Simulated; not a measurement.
# AlHSe (triplet): PBE, r2SCAN, PBE0, B3LYP, wB97M-V, B2PLYP over vertical spin and charge gaps, cc-pVDZ, part 2 of 3

Gaussian basis; cc-pVDZ, all electrons in the functionals, frozen cores in the correlation of double hybrids and RPA. Earlier steps stand in the parts before.

## Step 16: PBE0, charge 1, quartet

Input file in.yaml:

```yaml
crystal:
  periodic: [false, false, false]
  atoms:
    - {symbol: Al, position_ang: [0.000000, -0.119188, 1.722270]}
    - {symbol: Se, position_ang: [0.000000, 0.023721, -0.619315]}
    - {symbol: H, position_ang: [0.000000, 1.332277, 2.412440]}
basis:
  gaussian: {orbitals: cc-pVDZ}
total_charge: 1
magnetization: {spin_polarized: true, initial_magnetization: 3}
hamiltonian: {xc: {name: PBE0}}
output: {orbitals: {seedname: orbitals}}
```

Launch:

```bash
$ dft run in.yaml --threads 1 --pin off --events-out ev --progress --plain --max-ram 2816MiB --backend cpu
```

The log of the run (excerpt; [...] marks lines left out):

```text
Functional definition: PBE0
  name "PBE0"
  cite "Adamo & Barone, J. Chem. Phys. 110, 6158 (1999) doi:10.1063/1.478522"
  cite "Perdew, Burke & Ernzerhof, Phys. Rev. Lett. 77, 3865 (1996) doi:10.1103/PhysRevLett.77.3865"
  parent pbe
[...]
550 factors; integrals over basis functions are off by at most 1.0e-3 eV
[...]
mean field -71940.63213199 eV, -2643.7694677389 hartree, gradient 3.6e-5 eV, S^2 3.755771; 3 other end points of the search recorded, 0 dependent functions left out
reference -71940.63215741 eV, -2643.7694686728 hartree; 25, 22 occupied and 25, 28 virtual orbitals, 550 factors
Total energy: -71940.63215741 eV, -2643.7694686728 hartree
```

Run time: 2.7 s. Hardware: 1 thread of AMD EPYC 7R13, shared host.

From the report: ⟨S²⟩ of the determinant 3.756 (pure quartet: 3.75).

From charge 0, triplet: +904.5 kJ/mol.

## Step 17: B3LYP, charge 0, triplet

in.yaml, as its differences from that of step 16:

```diff
@@ -8,5 +8,3 @@
   gaussian: {orbitals: cc-pVDZ}
-total_charge: 1
-magnetization: {spin_polarized: true, initial_magnetization: 3}
-hamiltonian: {xc: {name: PBE0}}
-output: {orbitals: {seedname: orbitals}}
+magnetization: {spin_polarized: true, initial_magnetization: 2}
+hamiltonian: {xc: {name: B3LYP}}
```

The command is unchanged.

The log of the run (excerpt; [...] marks lines left out):

```text
Functional definition: B3LYP
  name "B3LYP"
  cite "Stephens, Devlin, Chabalowski & Frisch, J. Phys. Chem. 98, 11623 (1994) doi:10.1021/j100096a001"
  cite "Becke, Phys. Rev. A 38, 3098 (1988) doi:10.1103/PhysRevA.38.3098"
  cite "Lee, Yang & Parr, Phys. Rev. B 37, 785 (1988) doi:10.1103/PhysRevB.37.785"
  cite "Vosko, Wilk & Nusair, Can. J. Phys. 58, 1200 (1980) doi:10.1139/p80-159"
[...]
550 factors; integrals over basis functions are off by at most 1.0e-3 eV
[...]
mean field -71962.37858764 eV, -2644.5686352435 hartree, gradient 4.8e-6 eV, S^2 2.004054; 3 other end points of the search recorded, 0 dependent functions left out
reference -71962.37878681 eV, -2644.5686425631 hartree; 25, 23 occupied and 25, 27 virtual orbitals, 550 factors
Total energy: -71962.37878681 eV, -2644.5686425631 hartree
```

Run time: 2.8 s. Hardware: 1 thread of AMD EPYC 7R13, shared host.

From the report: ⟨S²⟩ of the determinant 2.004 (pure triplet: 2.00).

## Step 18: B3LYP, charge 0, singlet

in.yaml, as its differences from that of step 17:

```diff
@@ -8,3 +8,3 @@
   gaussian: {orbitals: cc-pVDZ}
-magnetization: {spin_polarized: true, initial_magnetization: 2}
+magnetization: {spin_polarized: true, initial_magnetization: 0}
 hamiltonian: {xc: {name: B3LYP}}
```

Launched as before.

The log of the run (excerpt; [...] marks lines left out):

```text
Functional definition: B3LYP
  name "B3LYP"
  cite "Stephens, Devlin, Chabalowski & Frisch, J. Phys. Chem. 98, 11623 (1994) doi:10.1021/j100096a001"
  cite "Becke, Phys. Rev. A 38, 3098 (1988) doi:10.1103/PhysRevA.38.3098"
  cite "Lee, Yang & Parr, Phys. Rev. B 37, 785 (1988) doi:10.1103/PhysRevB.37.785"
  cite "Vosko, Wilk & Nusair, Can. J. Phys. 58, 1200 (1980) doi:10.1139/p80-159"
[...]
550 factors; integrals over basis functions are off by at most 1.0e-3 eV
[...]
mean field -71963.00453121 eV, -2644.5916382454 hartree, gradient 2.2e-5 eV, S^2 0.275942; 5 other end points of the search recorded, 0 dependent functions left out
reference -71963.00472808 eV, -2644.5916454803 hartree; 24, 24 occupied and 26, 26 virtual orbitals, 550 factors
Total energy: -71963.00472808 eV, -2644.5916454803 hartree
```

Run time: 4.2 s. Hardware: 1 thread of AMD EPYC 7R13, shared host.

From the report: ⟨S²⟩ of the determinant 0.276 (pure singlet: 0.00).

From charge 0, triplet: -60.4 kJ/mol.

## Step 19: B3LYP, charge 0, quintet

in.yaml, as its differences from that of step 18:

```diff
@@ -8,3 +8,3 @@
   gaussian: {orbitals: cc-pVDZ}
-magnetization: {spin_polarized: true, initial_magnetization: 0}
+magnetization: {spin_polarized: true, initial_magnetization: 4}
 hamiltonian: {xc: {name: B3LYP}}
```

The command is unchanged.

The log of the run (excerpt; [...] marks lines left out):

```text
Functional definition: B3LYP
  name "B3LYP"
  cite "Stephens, Devlin, Chabalowski & Frisch, J. Phys. Chem. 98, 11623 (1994) doi:10.1021/j100096a001"
  cite "Becke, Phys. Rev. A 38, 3098 (1988) doi:10.1103/PhysRevA.38.3098"
  cite "Lee, Yang & Parr, Phys. Rev. B 37, 785 (1988) doi:10.1103/PhysRevB.37.785"
  cite "Vosko, Wilk & Nusair, Can. J. Phys. 58, 1200 (1980) doi:10.1139/p80-159"
[...]
550 factors; integrals over basis functions are off by at most 1.0e-3 eV
[...]
mean field -71958.39855810 eV, -2644.4223718557 hartree, gradient 8.0e-6 eV, S^2 6.004413; 3 other end points of the search recorded, 0 dependent functions left out
reference -71958.39876258 eV, -2644.4223793702 hartree; 26, 22 occupied and 24, 28 virtual orbitals, 550 factors
Total energy: -71958.39876258 eV, -2644.4223793702 hartree
```

Run time: 2.2 s. Hardware: 1 thread of AMD EPYC 7R13, shared host.

From the report: ⟨S²⟩ of the determinant 6.004 (pure quintet: 6.00).

From charge 0, triplet: +384.0 kJ/mol.

## Step 20: B3LYP, charge 1, doublet

in.yaml, as its differences from that of step 19:

```diff
@@ -8,3 +8,4 @@
   gaussian: {orbitals: cc-pVDZ}
-magnetization: {spin_polarized: true, initial_magnetization: 4}
+total_charge: 1
+magnetization: {spin_polarized: true, initial_magnetization: 1}
 hamiltonian: {xc: {name: B3LYP}}
```

The command is unchanged.

The log of the run (excerpt; [...] marks lines left out):

```text
Functional definition: B3LYP
  name "B3LYP"
  cite "Stephens, Devlin, Chabalowski & Frisch, J. Phys. Chem. 98, 11623 (1994) doi:10.1021/j100096a001"
  cite "Becke, Phys. Rev. A 38, 3098 (1988) doi:10.1103/PhysRevA.38.3098"
  cite "Lee, Yang & Parr, Phys. Rev. B 37, 785 (1988) doi:10.1103/PhysRevB.37.785"
  cite "Vosko, Wilk & Nusair, Can. J. Phys. 58, 1200 (1980) doi:10.1139/p80-159"
[...]
550 factors; integrals over basis functions are off by at most 1.0e-3 eV
[...]
mean field -71954.41507835 eV, -2644.2759816751 hartree, gradient 3.9e-6 eV, S^2 0.755505; 5 other end points of the search recorded, 0 dependent functions left out
reference -71954.41528187 eV, -2644.2759891545 hartree; 24, 23 occupied and 26, 27 virtual orbitals, 550 factors
Total energy: -71954.41528187 eV, -2644.2759891545 hartree
```

It took 8.5 s on 1 thread of AMD EPYC 7R13, shared host.

From the report: ⟨S²⟩ of the determinant 0.756 (pure doublet: 0.75).

From charge 0, triplet: +768.4 kJ/mol.

## Step 21: B3LYP, charge 1, quartet

in.yaml, as its differences from that of step 20:

```diff
@@ -9,3 +9,3 @@
 total_charge: 1
-magnetization: {spin_polarized: true, initial_magnetization: 1}
+magnetization: {spin_polarized: true, initial_magnetization: 3}
 hamiltonian: {xc: {name: B3LYP}}
```

Launched as before.

The log of the run (excerpt; [...] marks lines left out):

```text
Functional definition: B3LYP
  name "B3LYP"
  cite "Stephens, Devlin, Chabalowski & Frisch, J. Phys. Chem. 98, 11623 (1994) doi:10.1021/j100096a001"
  cite "Becke, Phys. Rev. A 38, 3098 (1988) doi:10.1103/PhysRevA.38.3098"
  cite "Lee, Yang & Parr, Phys. Rev. B 37, 785 (1988) doi:10.1103/PhysRevB.37.785"
  cite "Vosko, Wilk & Nusair, Can. J. Phys. 58, 1200 (1980) doi:10.1139/p80-159"
[...]
550 factors; integrals over basis functions are off by at most 1.0e-3 eV
[...]
mean field -71952.95477448 eV, -2644.2223164977 hartree, gradient 2.4e-5 eV, S^2 3.755362; 3 other end points of the search recorded, 0 dependent functions left out
reference -71952.95497446 eV, -2644.2223238469 hartree; 25, 22 occupied and 25, 28 virtual orbitals, 550 factors
Total energy: -71952.95497446 eV, -2644.2223238469 hartree
```

Wall time 3.5 s (1 thread of AMD EPYC 7R13, shared host).

From the report: ⟨S²⟩ of the determinant 3.755 (pure quartet: 3.75).

From charge 0, triplet: +909.3 kJ/mol.

## Step 22: wB97M-V, charge 0, triplet

in.yaml, as its differences from that of step 21:

```diff
@@ -8,4 +8,4 @@
   gaussian: {orbitals: cc-pVDZ}
-total_charge: 1
-magnetization: {spin_polarized: true, initial_magnetization: 3}
-hamiltonian: {xc: {name: B3LYP}}
+magnetization: {spin_polarized: true, initial_magnetization: 2}
+hamiltonian: {xc: {name: wB97M-V}}
+output: {orbitals: {seedname: orbitals}}
```

Launched as before.

The log of the run (excerpt; [...] marks lines left out):

```text
Functional definition: wB97M-V
  name "wB97M-V"
  cite "Mardirossian & Head-Gordon, J. Chem. Phys. 144, 214110 (2016) doi:10.1063/1.4952647"
  cite "Becke, J. Chem. Phys. 107, 8554 (1997) doi:10.1063/1.475007"
  cite "Vydrov & Van Voorhis, J. Chem. Phys. 133, 244103 (2010) doi:10.1063/1.3521275"
  # Of w^i u^j: cxij and so on, Table III.
[...]
  gx(w, u) = 1 - cx + cx01*u + cx10*w
[...]
550 factors; integrals over basis functions are off by at most 1.0e-3 eV
155 factors; integrals over basis functions are off by at most 8.6e-6 eV
[...]
mean field -71956.61956899 eV, -2644.3569952119 hartree, gradient 4.5e-6 eV, S^2 2.003458; 3 other end points of the search recorded, 0 dependent functions left out
reference -71956.61960483 eV, -2644.3569965291 hartree; 25, 23 occupied and 25, 27 virtual orbitals, 550 factors
Total energy: -71956.61960483 eV, -2644.3569965291 hartree
```

Run time: 14 s. Hardware: 1 thread of AMD EPYC 7R13, shared host; peak memory 0.28 GiB.

From the report: ⟨S²⟩ of the determinant 2.003 (pure triplet: 2.00).

## Step 23: wB97M-V, charge 0, singlet

in.yaml, as its differences from that of step 22:

```diff
@@ -8,3 +8,3 @@
   gaussian: {orbitals: cc-pVDZ}
-magnetization: {spin_polarized: true, initial_magnetization: 2}
+magnetization: {spin_polarized: true, initial_magnetization: 0}
 hamiltonian: {xc: {name: wB97M-V}}
```

Same command.

The log of the run (excerpt; [...] marks lines left out):

```text
Functional definition: wB97M-V
  name "wB97M-V"
  cite "Mardirossian & Head-Gordon, J. Chem. Phys. 144, 214110 (2016) doi:10.1063/1.4952647"
  cite "Becke, J. Chem. Phys. 107, 8554 (1997) doi:10.1063/1.475007"
  cite "Vydrov & Van Voorhis, J. Chem. Phys. 133, 244103 (2010) doi:10.1063/1.3521275"
  # Of w^i u^j: cxij and so on, Table III.
[...]
  gx(w, u) = 1 - cx + cx01*u + cx10*w
[...]
550 factors; integrals over basis functions are off by at most 1.0e-3 eV
155 factors; integrals over basis functions are off by at most 8.6e-6 eV
[...]
mean field -71957.14224533 eV, -2644.3762032130 hartree, gradient 9.1e-6 eV, S^2 0.367384; 5 other end points of the search recorded, 0 dependent functions left out
reference -71957.14228160 eV, -2644.3762045460 hartree; 24, 24 occupied and 26, 26 virtual orbitals, 550 factors
Total energy: -71957.14228160 eV, -2644.3762045460 hartree
```

Run time: 23 s. Hardware: 1 thread of AMD EPYC 7R13, shared host; peak memory 0.29 GiB.

From the report: ⟨S²⟩ of the determinant 0.367 (pure singlet: 0.00).

From charge 0, triplet: -50.4 kJ/mol.

## Step 24: wB97M-V, charge 0, quintet

in.yaml, as its differences from that of step 23:

```diff
@@ -8,4 +8,4 @@
   gaussian: {orbitals: cc-pVDZ}
-magnetization: {spin_polarized: true, initial_magnetization: 0}
+magnetization: {spin_polarized: true, initial_magnetization: 4}
 hamiltonian: {xc: {name: wB97M-V}}
-output: {orbitals: {seedname: orbitals}}
+output: {forces: true, orbitals: {seedname: orbitals}}
```

The command is unchanged.

The log of the run:

```text
Functional definition: wB97M-V
  name "wB97M-V"
  cite "Mardirossian & Head-Gordon, J. Chem. Phys. 144, 214110 (2016) doi:10.1063/1.4952647"
  cite "Becke, J. Chem. Phys. 107, 8554 (1997) doi:10.1063/1.475007"
  cite "Vydrov & Van Voorhis, J. Chem. Phys. 133, 244103 (2010) doi:10.1063/1.3521275"
  # Of w^i u^j: cxij and so on, Table III.
  parameter omega = 0.3/bohr
  parameter cx = 0.15
  parameter cx01 = 1.007
  parameter cx10 = 0.259
  parameter css00 = 0.443
  parameter css04 = -1.437
  parameter css10 = -4.535
  parameter css20 = -3.390
  parameter css43 = 4.278
  parameter cos00 = 1.000
  parameter cos10 = 1.358
  parameter cos20 = 2.924
  parameter cos21 = -8.812
  parameter cos60 = -1.390
  parameter cos61 = 9.142
  parameter b = 6.0
  parameter c = 0.01
  gx(w, u) = 1 - cx + cx01*u + cx10*w
  gss(w, u) = css00 + css04*u^4 + css10*w + css20*w^2 + css43*w^4*u^3
  gos(w, u) = cos00 + cos10*w + (cos20 + cos21*u)*w^2 + (cos60 + cos61*u)*w^6
  exchange = spin_sum(e_x_unif_sr(omega)*gx(b97_w, b97_u_x)) + cx*exact_x_sr(omega) + exact_x_lr(omega)
  correlation = spin_sum(e_c_pw_mod_same_spin*gss(b97_w, b97_u_same))
      + integral(e_c_pw_mod_opposite_spin*gos(b97_w_opposite, b97_u_opposite)) + vv10(b, c)
550 factors; integrals over basis functions are off by at most 1.0e-3 eV
155 factors; integrals over basis functions are off by at most 8.6e-6 eV
mean field evaluation 1: about -71951.2503 eV, gradient 9.9e0 eV
mean field evaluation 2: about -71952.2664 eV, gradient 5.1e0 eV
mean field evaluation 4: about -71952.5020 eV, gradient 3.9e-1 eV
mean field evaluation 8: about -71952.5200 eV, gradient 7.8e-2 eV
mean field evaluation 16: about -71952.5213 eV, gradient 2.1e-3 eV
mean field evaluation 32: about -71952.0045 eV, gradient 3.2e0 eV
mean field -71952.52128905 eV, -2644.2063862020 hartree, gradient 2.0e-5 eV, S^2 6.003128; 4 other end points of the search recorded, 0 dependent functions left out
the calculation of the forces begins
reference -71952.52132269 eV, -2644.2063874383 hartree; 26, 22 occupied and 24, 28 virtual orbitals, 550 factors
Total energy: -71952.52132269 eV, -2644.2063874383 hartree
Atom 0 at     0.000000    -0.119188     1.722270 Å, force     0.000000    -0.629383     2.985568 eV/Å
Atom 1 at     0.000000     0.023721    -0.619315 Å, force     0.000000     0.438840    -2.626849 eV/Å
Atom 2 at     0.000000     1.332277     2.412440 Å, force    -0.000000     0.190543    -0.358719 eV/Å
Dipole moment:     0.000000    -0.071009    -0.907492 e Å
```

Run time: 14 s. Hardware: 1 thread of AMD EPYC 7R13, shared host; peak memory 0.28 GiB.

From the report: ⟨S²⟩ of the determinant 6.003 (pure quintet: 6.00).

From charge 0, triplet: +395.4 kJ/mol.

## Step 25: wB97M-V, charge 1, doublet

in.yaml, as its differences from that of step 24:

```diff
@@ -8,4 +8,5 @@
   gaussian: {orbitals: cc-pVDZ}
-magnetization: {spin_polarized: true, initial_magnetization: 4}
+total_charge: 1
+magnetization: {spin_polarized: true, initial_magnetization: 1}
 hamiltonian: {xc: {name: wB97M-V}}
-output: {forces: true, orbitals: {seedname: orbitals}}
+output: {orbitals: {seedname: orbitals}}
```

The command is unchanged.

The log of the run (excerpt; [...] marks lines left out):

```text
Functional definition: wB97M-V
  name "wB97M-V"
  cite "Mardirossian & Head-Gordon, J. Chem. Phys. 144, 214110 (2016) doi:10.1063/1.4952647"
  cite "Becke, J. Chem. Phys. 107, 8554 (1997) doi:10.1063/1.475007"
  cite "Vydrov & Van Voorhis, J. Chem. Phys. 133, 244103 (2010) doi:10.1063/1.3521275"
  # Of w^i u^j: cxij and so on, Table III.
[...]
  gx(w, u) = 1 - cx + cx01*u + cx10*w
[...]
550 factors; integrals over basis functions are off by at most 1.0e-3 eV
155 factors; integrals over basis functions are off by at most 8.6e-6 eV
[...]
mean field -71948.77878262 eV, -2644.0688516274 hartree, gradient 4.2e-6 eV, S^2 0.755150; 1 other end points of the search recorded, 0 dependent functions left out
reference -71948.77882136 eV, -2644.0688530511 hartree; 24, 23 occupied and 26, 27 virtual orbitals, 550 factors
Total energy: -71948.77882136 eV, -2644.0688530511 hartree
```

It took 15 s on 1 thread of AMD EPYC 7R13, shared host; peak memory 0.29 GiB.

From the report: ⟨S²⟩ of the determinant 0.755 (pure doublet: 0.75).

From charge 0, triplet: +756.5 kJ/mol.

## Step 26: wB97M-V, charge 1, quartet

in.yaml, as its differences from that of step 25:

```diff
@@ -9,3 +9,3 @@
 total_charge: 1
-magnetization: {spin_polarized: true, initial_magnetization: 1}
+magnetization: {spin_polarized: true, initial_magnetization: 3}
 hamiltonian: {xc: {name: wB97M-V}}
```

Same command.

The log of the run (excerpt; [...] marks lines left out):

```text
Functional definition: wB97M-V
  name "wB97M-V"
  cite "Mardirossian & Head-Gordon, J. Chem. Phys. 144, 214110 (2016) doi:10.1063/1.4952647"
  cite "Becke, J. Chem. Phys. 107, 8554 (1997) doi:10.1063/1.475007"
  cite "Vydrov & Van Voorhis, J. Chem. Phys. 133, 244103 (2010) doi:10.1063/1.3521275"
  # Of w^i u^j: cxij and so on, Table III.
[...]
  gx(w, u) = 1 - cx + cx01*u + cx10*w
[...]
550 factors; integrals over basis functions are off by at most 1.0e-3 eV
155 factors; integrals over basis functions are off by at most 8.6e-6 eV
[...]
mean field -71947.32126884 eV, -2644.0152889838 hartree, gradient 6.1e-5 eV, S^2 3.754854; 2 other end points of the search recorded, 0 dependent functions left out
reference -71947.32130594 eV, -2644.0152903474 hartree; 25, 22 occupied and 25, 28 virtual orbitals, 550 factors
Total energy: -71947.32130594 eV, -2644.0152903474 hartree
```

It took 10 s on 1 thread of AMD EPYC 7R13, shared host; peak memory 0.27 GiB.

From the report: ⟨S²⟩ of the determinant 3.755 (pure quartet: 3.75).

From charge 0, triplet: +897.1 kJ/mol.

## Step 27: B2PLYP, charge 0, triplet

Input file in.yaml:

```yaml
crystal:
  periodic: [false, false, false]
  atoms:
    - {symbol: Al, position_ang: [0.000000, -0.119188, 1.722270]}
    - {symbol: Se, position_ang: [0.000000, 0.023721, -0.619315]}
    - {symbol: H, position_ang: [0.000000, 1.332277, 2.412440]}
basis:
  gaussian: {orbitals: cc-pVDZ}
magnetization: {spin_polarized: true, initial_magnetization: 2}
hamiltonian: {xc: {name: B2PLYP}}
correlation: {electrons: outside_noble_gas}
```

The command is unchanged.

The log of the run (excerpt; [...] marks lines left out):

```text
Functional definition: B2PLYP
  name "B2PLYP"
  cite "Grimme, J. Chem. Phys. 124, 034108 (2006) doi:10.1063/1.2148954"
  cite "Becke, Phys. Rev. A 38, 3098 (1988) doi:10.1103/PhysRevA.38.3098"
  cite "Lee, Yang & Parr, Phys. Rev. B 37, 785 (1988) doi:10.1103/PhysRevB.37.785"
[...]
550 factors; integrals over basis functions are off by at most 1.0e-3 eV
[...]
mean field -71944.69025190 eV, -2643.9186008949 hartree, gradient 2.0e-6 eV, S^2 2.007469; 2 other end points of the search recorded, 0 dependent functions left out
19 core orbitals not correlated: weight in the atoms' cores, before any rotation towards them, 1.000 or more for the frozen orbitals, at most 0.000 for the correlated occupied ones
reference -71944.69037854 eV, -2643.9186055486 hartree; 6, 4 occupied and 25, 27 virtual orbitals, 550 factors
second order -4.62242803 eV of doubles, -0.00000000 eV of singles
Total energy: -71945.93843411 eV, -2643.9644707448 hartree
```

Wall time 2.2 s (1 thread of AMD EPYC 7R13, shared host).

From the report: ⟨S²⟩ of the determinant 2.007 (pure triplet: 2.00).

## Step 28: B2PLYP, charge 0, singlet

in.yaml, as its differences from that of step 27:

```diff
@@ -8,3 +8,3 @@
   gaussian: {orbitals: cc-pVDZ}
-magnetization: {spin_polarized: true, initial_magnetization: 2}
+magnetization: {spin_polarized: true, initial_magnetization: 0}
 hamiltonian: {xc: {name: B2PLYP}}
```

Same command.

The log of the run (excerpt; [...] marks lines left out):

```text
Functional definition: B2PLYP
  name "B2PLYP"
  cite "Grimme, J. Chem. Phys. 124, 034108 (2006) doi:10.1063/1.2148954"
  cite "Becke, Phys. Rev. A 38, 3098 (1988) doi:10.1103/PhysRevA.38.3098"
  cite "Lee, Yang & Parr, Phys. Rev. B 37, 785 (1988) doi:10.1103/PhysRevB.37.785"
[...]
550 factors; integrals over basis functions are off by at most 1.0e-3 eV
[...]
mean field -71945.02968317 eV, -2643.9310747639 hartree, gradient 9.2e-6 eV, S^2 0.675160; 9 other end points of the search recorded, 0 dependent functions left out
19 core orbitals not correlated: weight in the atoms' cores, before any rotation towards them, 1.000 or more for the frozen orbitals, at most 0.000 for the correlated occupied ones
reference -71945.02980968 eV, -2643.9310794131 hartree; 5, 5 occupied and 26, 26 virtual orbitals, 550 factors
second order -5.18628747 eV of doubles, -0.00000000 eV of singles
Total energy: -71946.43010730 eV, -2643.9825394013 hartree
```

It took 7.5 s on 1 thread of AMD EPYC 7R13, shared host.

From the report: ⟨S²⟩ of the determinant 0.675 (pure singlet: 0.00). The determinant is far from a pure spin state, so its energy mixes those of several spin states (harmless only where they are near-degenerate, as at dissociation).

From charge 0, triplet: -47.4 kJ/mol.

## Step 29: B2PLYP, charge 0, quintet

in.yaml, as its differences from that of step 28:

```diff
@@ -8,3 +8,3 @@
   gaussian: {orbitals: cc-pVDZ}
-magnetization: {spin_polarized: true, initial_magnetization: 0}
+magnetization: {spin_polarized: true, initial_magnetization: 4}
 hamiltonian: {xc: {name: B2PLYP}}
```

Same command.

The log of the run (excerpt; [...] marks lines left out):

```text
Functional definition: B2PLYP
  name "B2PLYP"
  cite "Grimme, J. Chem. Phys. 124, 034108 (2006) doi:10.1063/1.2148954"
  cite "Becke, Phys. Rev. A 38, 3098 (1988) doi:10.1103/PhysRevA.38.3098"
  cite "Lee, Yang & Parr, Phys. Rev. B 37, 785 (1988) doi:10.1103/PhysRevB.37.785"
[...]
550 factors; integrals over basis functions are off by at most 1.0e-3 eV
[...]
mean field -71940.90238694 eV, -2643.7793994252 hartree, gradient 4.7e-6 eV, S^2 6.006075; 4 other end points of the search recorded, 0 dependent functions left out
19 core orbitals not correlated: weight in the atoms' cores, before any rotation towards them, 1.000 or more for the frozen orbitals, at most 0.000 for the correlated occupied ones
reference -71940.90251663 eV, -2643.7794041911 hartree; 7, 3 occupied and 24, 28 virtual orbitals, 550 factors
second order -4.05233771 eV of doubles, -0.00000000 eV of singles
Total energy: -71941.99664781 eV, -2643.8196127704 hartree
```

Run time: 2.5 s. Hardware: 1 thread of AMD EPYC 7R13, shared host.

From the report: ⟨S²⟩ of the determinant 6.006 (pure quintet: 6.00).

From charge 0, triplet: +380.3 kJ/mol.

(Continued in part 3 of 3.)
